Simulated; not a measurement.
# C2H5Cl2FSi2: relaxing the structure, part 2 of 2

Gaussian basis; RKS PBE0-D4/def2-TZVP. The steps go on from the part before.

### 3 Optimising with PBE0-D4/def2-TZVP

Input file in.yaml:

```yaml
crystal:
  periodic: [false, false, false]
  atoms:
    - {symbol: F, position_ang: [-3.206677, -0.351490, -0.211833]}
    - {symbol: Si, position_ang: [-1.720703, -0.269609, 0.464877]}
    - {symbol: Cl, position_ang: [-1.930463, 0.593573, 2.335582]}
    - {symbol: C, position_ang: [-0.685087, 0.824828, -0.642709]}
    - {symbol: C, position_ang: [0.661708, 0.769890, -0.793549]}
    - {symbol: Si, position_ang: [1.818633, -0.379463, 0.146430]}
    - {symbol: Cl, position_ang: [2.056625, -2.162329, -0.911342]}
    - {symbol: H, position_ang: [-1.198539, -1.659527, 0.625019]}
    - {symbol: H, position_ang: [-1.258747, 1.562091, -1.240524]}
    - {symbol: H, position_ang: [1.135216, 1.458646, -1.521207]}
    - {symbol: H, position_ang: [3.162135, 0.270778, 0.291609]}
    - {symbol: H, position_ang: [1.242701, -0.712488, 1.491647]}
basis:
  gaussian: {orbitals: def2-TZVP}
hamiltonian: {xc: pbe0, dispersion: d4}
relax: {f_tol: 0.005, max_steps: 150}
```

Output:

```text
Functional definition: PBE0
  name "PBE0"
  cite "Adamo & Barone, J. Chem. Phys. 110, 6158 (1999) doi:10.1063/1.478522"
  cite "Perdew, Burke & Ernzerhof, Phys. Rev. Lett. 77, 3865 (1996) doi:10.1103/PhysRevLett.77.3865"
  parent pbe
  parameter a = 0.25
  parameter kappa = 0.804
  parameter beta = 0.06672455060314922
  exchange = (1 - a)*pbe_x(kappa = kappa, mu = beta*pi^2/3) + a*exact_x
  correlation = pbe_c(beta = beta)
1808 factors; their error is unknown
mean field evaluation 1: about -45653.6811 eV, gradient 5.5e1 eV
mean field evaluation 2: about -45648.9480 eV, gradient 7.1e1 eV
mean field evaluation 4: about -45659.9890 eV, gradient 3.5e0 eV
mean field evaluation 8: about -45660.0099 eV, gradient 1.3e-1 eV
mean field evaluation 16: about -45660.1588 eV, gradient 3.2e-4 eV
mean field -45660.15878401 eV, -1677.9798857453 hartree, gradient 2.5e-5 eV, S^2 0.000000; 0 other end points of the search recorded, 0 dependent functions left out
the calculation of the forces begins
reference -45660.15882065 eV, -1677.9798870917 hartree; 44, 44 occupied and 227, 227 virtual orbitals, 1808 factors
relax step   1: F+E_penalty+E_count = -45660.50883977 eV  Δ(F+E_penalty+E_count) = +0.000e0 eV  max|allowed force component| = 1.249e0 eV/Å  Δτ_max = 0.0000 Å  (30 SCF iters, accepted)
these checks for a lower state are left out or cut short: starts, cluster_reference, orbital_swaps, neighbouring_geometries, increment
1808 factors; their error is unknown
mean field -45660.23052178 eV, -1677.9825220596 hartree, gradient 1.9e-5 eV, S^2 0.000000; 0 other end points of the search recorded, 0 dependent functions left out
the calculation of the forces begins
reference -45660.23055820 eV, -1677.9825233979 hartree; 44, 44 occupied and 227, 227 virtual orbitals, 1808 factors
relax step   2: F+E_penalty+E_count = -45660.58391343 eV  Δ(F+E_penalty+E_count) = -7.507e-2 eV  max|allowed force component| = 7.482e-1 eV/Å  Δτ_max = 0.0387 Å  (32 SCF iters, accepted)
these checks for a lower state are left out or cut short: starts, cluster_reference, orbital_swaps, neighbouring_geometries, increment
1808 factors; their error is unknown
mean field evaluation 32: about -45660.2414 eV, gradient 1.9e-5 eV
mean field -45660.24138902 eV, -1677.9829214232 hartree, gradient 1.9e-5 eV, S^2 0.000000; 0 other end points of the search recorded, 0 dependent functions left out
the calculation of the forces begins
reference -45660.24142544 eV, -1677.9829227617 hartree; 44, 44 occupied and 227, 227 virtual orbitals, 1808 factors
relax step   3: F+E_penalty+E_count = -45660.59544041 eV  Δ(F+E_penalty+E_count) = -1.153e-2 eV  max|allowed force component| = 1.978e-1 eV/Å  Δτ_max = 0.0390 Å  (32 SCF iters, accepted)
these checks for a lower state are left out or cut short: starts, cluster_reference, orbital_swaps, neighbouring_geometries, increment
1808 factors; their error is unknown
mean field -45660.24524783 eV, -1677.9830632321 hartree, gradient 1.9e-5 eV, S^2 0.000000; 0 other end points of the search recorded, 0 dependent functions left out
the calculation of the forces begins
reference -45660.24528428 eV, -1677.9830645714 hartree; 44, 44 occupied and 227, 227 virtual orbitals, 1808 factors
relax step   4: F+E_penalty+E_count = -45660.59882424 eV  Δ(F+E_penalty+E_count) = -3.384e-3 eV  max|allowed force component| = 7.258e-2 eV/Å  Δτ_max = 0.0246 Å  (32 SCF iters, accepted)
these checks for a lower state are left out or cut short: starts, cluster_reference, orbital_swaps, neighbouring_geometries, increment
1808 factors; their error is unknown
mean field -45660.24724973 eV, -1677.9831368005 hartree, gradient 1.9e-5 eV, S^2 0.000000; 0 other end points of the search recorded, 0 dependent functions left out
the calculation of the forces begins
reference -45660.24728625 eV, -1677.9831381425 hartree; 44, 44 occupied and 227, 227 virtual orbitals, 1808 factors
relax step   5: F+E_penalty+E_count = -45660.60043001 eV  Δ(F+E_penalty+E_count) = -1.606e-3 eV  max|allowed force component| = 6.010e-2 eV/Å  Δτ_max = 0.0458 Å  (32 SCF iters, accepted)
these checks for a lower state are left out or cut short: starts, cluster_reference, orbital_swaps, neighbouring_geometries, increment
1808 factors; their error is unknown
mean field -45660.24957048 eV, -1677.9832220864 hartree, gradient 2.0e-5 eV, S^2 0.000000; 0 other end points of the search recorded, 0 dependent functions left out
the calculation of the forces begins
reference -45660.24960705 eV, -1677.9832234304 hartree; 44, 44 occupied and 227, 227 virtual orbitals, 1808 factors
relax step   6: F+E_penalty+E_count = -45660.60197397 eV  Δ(F+E_penalty+E_count) = -1.544e-3 eV  max|allowed force component| = 6.229e-2 eV/Å  Δτ_max = 0.0464 Å  (32 SCF iters, accepted)
these checks for a lower state are left out or cut short: starts, cluster_reference, orbital_swaps, neighbouring_geometries, increment
1808 factors; their error is unknown
mean field -45660.25230710 eV, -1677.9833226553 hartree, gradient 1.9e-5 eV, S^2 0.000000; 0 other end points of the search recorded, 0 dependent functions left out
the calculation of the forces begins
reference -45660.25234370 eV, -1677.9833240002 hartree; 44, 44 occupied and 227, 227 virtual orbitals, 1808 factors
relax step   7: F+E_penalty+E_count = -45660.60347786 eV  Δ(F+E_penalty+E_count) = -1.504e-3 eV  max|allowed force component| = 7.911e-2 eV/Å  Δτ_max = 0.0919 Å  (31 SCF iters, accepted)
these checks for a lower state are left out or cut short: starts, cluster_reference, orbital_swaps, neighbouring_geometries, increment
1808 factors; their error is unknown
mean field evaluation 64: about -45660.2542 eV, gradient 3.3e-1 eV
mean field -45660.25431309 eV, -1677.9833963742 hartree, gradient 1.9e-5 eV, S^2 0.000000; 0 other end points of the search recorded, 0 dependent functions left out
the calculation of the forces begins
reference -45660.25434969 eV, -1677.9833977191 hartree; 44, 44 occupied and 227, 227 virtual orbitals, 1808 factors
relax step   8: F+E_penalty+E_count = -45660.60466282 eV  Δ(F+E_penalty+E_count) = -1.185e-3 eV  max|allowed force component| = 8.588e-2 eV/Å  Δτ_max = 0.0566 Å  (32 SCF iters, accepted)
these checks for a lower state are left out or cut short: starts, cluster_reference, orbital_swaps, neighbouring_geometries, increment
1808 factors; their error is unknown
mean field -45660.25751128 eV, -1677.9835139054 hartree, gradient 1.9e-5 eV, S^2 0.000000; 0 other end points of the search recorded, 0 dependent functions left out
the calculation of the forces begins
reference -45660.25754796 eV, -1677.9835152534 hartree; 44, 44 occupied and 227, 227 virtual orbitals, 1808 factors
relax step   9: F+E_penalty+E_count = -45660.60653257 eV  Δ(F+E_penalty+E_count) = -1.870e-3 eV  max|allowed force component| = 1.248e-1 eV/Å  Δτ_max = 0.1179 Å  (31 SCF iters, accepted)
these checks for a lower state are left out or cut short: starts, cluster_reference, orbital_swaps, neighbouring_geometries, increment
1808 factors; their error is unknown
mean field -45660.25950907 eV, -1677.9835873230 hartree, gradient 1.8e-5 eV, S^2 0.000000; 0 other end points of the search recorded, 0 dependent functions left out
the calculation of the forces begins
reference -45660.25954580 eV, -1677.9835886726 hartree; 44, 44 occupied and 227, 227 virtual orbitals, 1808 factors
relax step  10: F+E_penalty+E_count = -45660.60800793 eV  Δ(F+E_penalty+E_count) = -1.475e-3 eV  max|allowed force component| = 1.228e-1 eV/Å  Δτ_max = 0.0607 Å  (31 SCF iters, accepted)
these checks for a lower state are left out or cut short: starts, cluster_reference, orbital_swaps, neighbouring_geometries, increment
1808 factors; their error is unknown
mean field -45660.26256754 eV, -1677.9836997197 hartree, gradient 1.8e-5 eV, S^2 0.000000; 0 other end points of the search recorded, 0 dependent functions left out
the calculation of the forces begins
reference -45660.26260435 eV, -1677.9837010721 hartree; 44, 44 occupied and 227, 227 virtual orbitals, 1808 factors
relax step  11: F+E_penalty+E_count = -45660.61083434 eV  Δ(F+E_penalty+E_count) = -2.826e-3 eV  max|allowed force component| = 1.105e-1 eV/Å  Δτ_max = 0.1044 Å  (31 SCF iters, accepted)
these checks for a lower state are left out or cut short: starts, cluster_reference, orbital_swaps, neighbouring_geometries, increment
1808 factors; their error is unknown
mean field evaluation 96: about -45660.2635 eV, gradient 1.7e-5 eV
mean field -45660.26353102 eV, -1677.9837351268 hartree, gradient 1.7e-5 eV, S^2 0.000000; 0 other end points of the search recorded, 0 dependent functions left out
the calculation of the forces begins
reference -45660.26356786 eV, -1677.9837364805 hartree; 44, 44 occupied and 227, 227 virtual orbitals, 1808 factors
relax step  12: F+E_penalty+E_count = -45660.61221428 eV  Δ(F+E_penalty+E_count) = -1.380e-3 eV  max|allowed force component| = 2.052e-1 eV/Å  Δτ_max = 0.0858 Å  (31 SCF iters, accepted)
these checks for a lower state are left out or cut short: starts, cluster_reference, orbital_swaps, neighbouring_geometries, increment
1808 factors; their error is unknown
mean field -45660.26433146 eV, -1677.9837645425 hartree, gradient 1.8e-5 eV, S^2 0.000000; 0 other end points of the search recorded, 0 dependent functions left out
the calculation of the forces begins
reference -45660.26436828 eV, -1677.9837658956 hartree; 44, 44 occupied and 227, 227 virtual orbitals, 1808 factors
relax step  13: F+E_penalty+E_count = -45660.61335307 eV  Δ(F+E_penalty+E_count) = -1.139e-3 eV  max|allowed force component| = 2.166e-1 eV/Å  Δτ_max = 0.0466 Å  (31 SCF iters, accepted)
these checks for a lower state are left out or cut short: starts, cluster_reference, orbital_swaps, neighbouring_geometries, increment
1808 factors; their error is unknown
mean field -45660.26547052 eV, -1677.9838064021 hartree, gradient 1.8e-5 eV, S^2 0.000000; 0 other end points of the search recorded, 0 dependent functions left out
the calculation of the forces begins
reference -45660.26550728 eV, -1677.9838077529 hartree; 44, 44 occupied and 227, 227 virtual orbitals, 1808 factors
relax step  14: F+E_penalty+E_count = -45660.61509410 eV  Δ(F+E_penalty+E_count) = -1.741e-3 eV  max|allowed force component| = 1.734e-1 eV/Å  Δτ_max = 0.0427 Å  (32 SCF iters, accepted)
these checks for a lower state are left out or cut short: starts, cluster_reference, orbital_swaps, neighbouring_geometries, increment
1808 factors; their error is unknown
mean field -45660.26554721 eV, -1677.9838092203 hartree, gradient 1.9e-5 eV, S^2 0.000000; 0 other end points of the search recorded, 0 dependent functions left out
the calculation of the forces begins
reference -45660.26558385 eV, -1677.9838105669 hartree; 44, 44 occupied and 227, 227 virtual orbitals, 1808 factors
relax step  15: F+E_penalty+E_count = -45660.61624067 eV  Δ(F+E_penalty+E_count) = -1.147e-3 eV  max|allowed force component| = 1.072e-1 eV/Å  Δτ_max = 0.0725 Å  (31 SCF iters, accepted)
these checks for a lower state are left out or cut short: starts, cluster_reference, orbital_swaps, neighbouring_geometries, increment
1808 factors; their error is unknown
mean field -45660.26606827 eV, -1677.9838283689 hartree, gradient 1.8e-5 eV, S^2 0.000000; 0 other end points of the search recorded, 0 dependent functions left out
the calculation of the forces begins
reference -45660.26610484 eV, -1677.9838297127 hartree; 44, 44 occupied and 227, 227 virtual orbitals, 1808 factors
relax step  16: F+E_penalty+E_count = -45660.61723671 eV  Δ(F+E_penalty+E_count) = -9.960e-4 eV  max|allowed force component| = 7.125e-2 eV/Å  Δτ_max = 0.0678 Å  (31 SCF iters, accepted)
these checks for a lower state are left out or cut short: starts, cluster_reference, orbital_swaps, neighbouring_geometries, increment
1808 factors; their error is unknown
mean field evaluation 128: about -45660.2665 eV, gradient 1.1e-4 eV
mean field -45660.26650615 eV, -1677.9838444608 hartree, gradient 1.8e-5 eV, S^2 0.000000; 0 other end points of the search recorded, 0 dependent functions left out
the calculation of the forces begins
reference -45660.26654272 eV, -1677.9838458046 hartree; 44, 44 occupied and 227, 227 virtual orbitals, 1808 factors
relax step  17: F+E_penalty+E_count = -45660.61758951 eV  Δ(F+E_penalty+E_count) = -3.528e-4 eV  max|allowed force component| = 5.719e-2 eV/Å  Δτ_max = 0.0292 Å  (32 SCF iters, accepted)
these checks for a lower state are left out or cut short: starts, cluster_reference, orbital_swaps, neighbouring_geometries, increment
1808 factors; their error is unknown
mean field -45660.26687974 eV, -1677.9838581898 hartree, gradient 1.8e-5 eV, S^2 0.000000; 0 other end points of the search recorded, 0 dependent functions left out
the calculation of the forces begins
reference -45660.26691630 eV, -1677.9838595333 hartree; 44, 44 occupied and 227, 227 virtual orbitals, 1808 factors
relax step  18: F+E_penalty+E_count = -45660.61789481 eV  Δ(F+E_penalty+E_count) = -3.053e-4 eV  max|allowed force component| = 2.985e-2 eV/Å  Δτ_max = 0.0487 Å  (31 SCF iters, accepted)
these checks for a lower state are left out or cut short: starts, cluster_reference, orbital_swaps, neighbouring_geometries, increment
1808 factors; their error is unknown
mean field -45660.26704115 eV, -1677.9838641217 hartree, gradient 1.8e-5 eV, S^2 0.000000; 0 other end points of the search recorded, 0 dependent functions left out
the calculation of the forces begins
reference -45660.26707770 eV, -1677.9838654648 hartree; 44, 44 occupied and 227, 227 virtual orbitals, 1808 factors
relax step  19: F+E_penalty+E_count = -45660.61801889 eV  Δ(F+E_penalty+E_count) = -1.241e-4 eV  max|allowed force component| = 2.298e-2 eV/Å  Δτ_max = 0.0256 Å  (32 SCF iters, accepted)
these checks for a lower state are left out or cut short: starts, cluster_reference, orbital_swaps, neighbouring_geometries, increment
1808 factors; their error is unknown
mean field -45660.26701234 eV, -1677.9838630628 hartree, gradient 1.8e-5 eV, S^2 0.000000; 0 other end points of the search recorded, 0 dependent functions left out
the calculation of the forces begins
reference -45660.26704887 eV, -1677.9838644055 hartree; 44, 44 occupied and 227, 227 virtual orbitals, 1808 factors
relax step  20: F+E_penalty+E_count = -45660.61812154 eV  Δ(F+E_penalty+E_count) = -1.027e-4 eV  max|allowed force component| = 2.071e-2 eV/Å  Δτ_max = 0.0245 Å  (32 SCF iters, accepted)
these checks for a lower state are left out or cut short: starts, cluster_reference, orbital_swaps, neighbouring_geometries, increment
1808 factors; their error is unknown
mean field -45660.26698753 eV, -1677.9838621512 hartree, gradient 1.8e-5 eV, S^2 0.000000; 0 other end points of the search recorded, 0 dependent functions left out
the calculation of the forces begins
reference -45660.26702405 eV, -1677.9838634933 hartree; 44, 44 occupied and 227, 227 virtual orbitals, 1808 factors
relax step  21: F+E_penalty+E_count = -45660.61816150 eV  Δ(F+E_penalty+E_count) = -3.996e-5 eV  max|allowed force component| = 1.481e-2 eV/Å  Δτ_max = 0.0162 Å  (33 SCF iters, accepted)
these checks for a lower state are left out or cut short: starts, cluster_reference, orbital_swaps, neighbouring_geometries, increment
1808 factors; their error is unknown
mean field evaluation 160: about -45660.1174 eV, gradient 6.3e-1 eV
mean field -45660.26682237 eV, -1677.9838560817 hartree, gradient 1.8e-5 eV, S^2 0.000000; 0 other end points of the search recorded, 0 dependent functions left out
the calculation of the forces begins
reference -45660.26685888 eV, -1677.9838574233 hartree; 44, 44 occupied and 227, 227 virtual orbitals, 1808 factors
relax step  22: F+E_penalty+E_count = -45660.61817827 eV  Δ(F+E_penalty+E_count) = -1.676e-5 eV  max|allowed force component| = 6.879e-3 eV/Å  Δτ_max = 0.0111 Å  (33 SCF iters, accepted)
these checks for a lower state are left out or cut short: starts, cluster_reference, orbital_swaps, neighbouring_geometries, increment
1808 factors; their error is unknown
mean field -45660.26675707 eV, -1677.9838536820 hartree, gradient 1.8e-5 eV, S^2 0.000000; 0 other end points of the search recorded, 0 dependent functions left out
the calculation of the forces begins
reference -45660.26679357 eV, -1677.9838550234 hartree; 44, 44 occupied and 227, 227 virtual orbitals, 1808 factors
relax step  23: F+E_penalty+E_count = -45660.61818592 eV  Δ(F+E_penalty+E_count) = -7.649e-6 eV  max|allowed force component| = 2.769e-3 eV/Å  Δτ_max = 0.0046 Å  (33 SCF iters, accepted)
1808 factors; their error is unknown
mean field evaluation 192: about -45660.2668 eV, gradient 2.2e-4 eV
mean field -45660.26675707 eV, -1677.9838536820 hartree, gradient 4.5e-5 eV, S^2 0.000000; 1 other end points of the search recorded, 0 dependent functions left out
the calculation of the forces begins
reference -45660.26679357 eV, -1677.9838550234 hartree; 44, 44 occupied and 227, 227 virtual orbitals, 1808 factors
Total energy: -45660.61822242 eV, -1677.9967697952 hartree
Atom 0 at    -3.256763     0.158158     0.178558 Å, force    -0.001055     0.000291     0.000278 eV/Å
Atom 1 at    -1.738874    -0.157711     0.539477 Å, force    -0.000823    -0.000059     0.000878 eV/Å
Atom 2 at    -1.368916     0.617006     2.394032 Å, force     0.000116    -0.000300     0.000633 eV/Å
Atom 3 at    -0.707454     0.686056    -0.750052 Å, force     0.000585    -0.000746    -0.002140 eV/Å
Atom 4 at     0.616336     0.591199    -0.914329 Å, force     0.000851     0.002770    -0.000398 eV/Å
Atom 5 at     1.759332    -0.399687     0.164999 Å, force    -0.002038     0.000522     0.000250 eV/Å
Atom 6 at     2.886460    -1.638742    -1.025434 Å, force     0.001558    -0.001517    -0.001154 eV/Å
Atom 7 at    -1.585167    -1.622495     0.611942 Å, force     0.000395    -0.000432    -0.000016 eV/Å
Atom 8 at    -1.271612     1.318915    -1.437867 Å, force    -0.000084     0.000164    -0.000210 eV/Å
Atom 9 at     1.076291     1.145108    -1.733675 Å, force    -0.000654    -0.000516    -0.000211 eV/Å
Atom 10 at     2.693452     0.481327     0.902551 Å, force     0.001569     0.000515     0.001024 eV/Å
Atom 11 at     0.973715    -1.234235     1.103798 Å, force    -0.000419    -0.000692     0.001068 eV/Å
Dipole moment:     0.119498     0.148204    -0.170033 e Å
```

Wall time 4.3 min (1 × H100 (card shared with other runs) with 2 threads, shared host); peak host memory 1.7 GiB.

Along the way:

| step | energy from step 1 (eV) | largest force component (eV/Å) |
| --- | --- | --- |
| 1 | 0.0000 | 1.2490 |
| 2 | -0.0751 | 0.7482 |
| 3 | -0.0866 | 0.1978 |
| 4 | -0.0900 | 0.0726 |
| 5 | -0.0916 | 0.0601 |
| 6 | -0.0931 | 0.0623 |
| 7 | -0.0946 | 0.0791 |
| 8 | -0.0958 | 0.0859 |
| 9 | -0.0977 | 0.1248 |
| 10 | -0.0992 | 0.1228 |
| 11 | -0.1020 | 0.1105 |
| 12 | -0.1034 | 0.2052 |
| 13 | -0.1045 | 0.2166 |
| 14 | -0.1063 | 0.1734 |
| 15 | -0.1074 | 0.1072 |
| 16 | -0.1084 | 0.0712 |
| 17 | -0.1087 | 0.0572 |
| 18 | -0.1091 | 0.0299 |
| 19 | -0.1092 | 0.0230 |
| 20 | -0.1093 | 0.0207 |
| 21 | -0.1093 | 0.0148 |
| 22 | -0.1093 | 0.0069 |
| 23 | -0.1093 | 0.0028 |

Close pairs (by a distance rule), those that changed most:

| bond | before (Å) | after (Å) | change (Å) |
| --- | --- | --- | --- |
| F1–Si2 | 1.635 | 1.592 | -0.043 |
| Si6–Cl7 | 2.087 | 2.055 | -0.032 |
| Si2–Cl3 | 2.071 | 2.044 | -0.027 |
| C5–Si6 | 1.882 | 1.858 | -0.024 |
| Si6–H12 | 1.501 | 1.482 | -0.019 |
| C4–C5 | 1.356 | 1.337 | -0.019 |
| Si6–H11 | 1.500 | 1.481 | -0.019 |
| Si2–H8 | 1.493 | 1.475 | -0.019 |

Mulliken charges at the end point, from the run's report:

| atom | value (e) |
| --- | --- |
| F1 | -0.29 |
| Si2 | 0.60 |
| Cl3 | -0.22 |
| C4 | -0.26 |
| C5 | -0.20 |
| Si6 | 0.36 |
| Cl7 | -0.24 |
| H8 | -0.01 |
| H9 | 0.14 |
| H10 | 0.14 |
| H11 | -0.01 |
| H12 | 0.00 |

### 4 What came out

The summary covers parts 1 to 2.

| quantity | value |
| --- | --- |
| point group | C1 |
| steps | 13 + 23 |
| shift from the start (rms) | 0.612 Å |
| total energy | -45660.6182 eV |
| dispersion term | -351 meV |
| dipole moment | 1.23 D |

What this shows: The relaxed geometry lies 0.61 Å (rms) from the start; the bond that changed most is C4–C5, from 1.275 to 1.337 Å. No vibrations were run, so it is not proven to be a minimum. The largest Mulliken charge, +0.60 e, sits on Si2.

Hardware used for the timed run behind this: one NVIDIA H100 GPU, with 2 threads (processor not recorded). The GPU was shared, and the program was a development build.
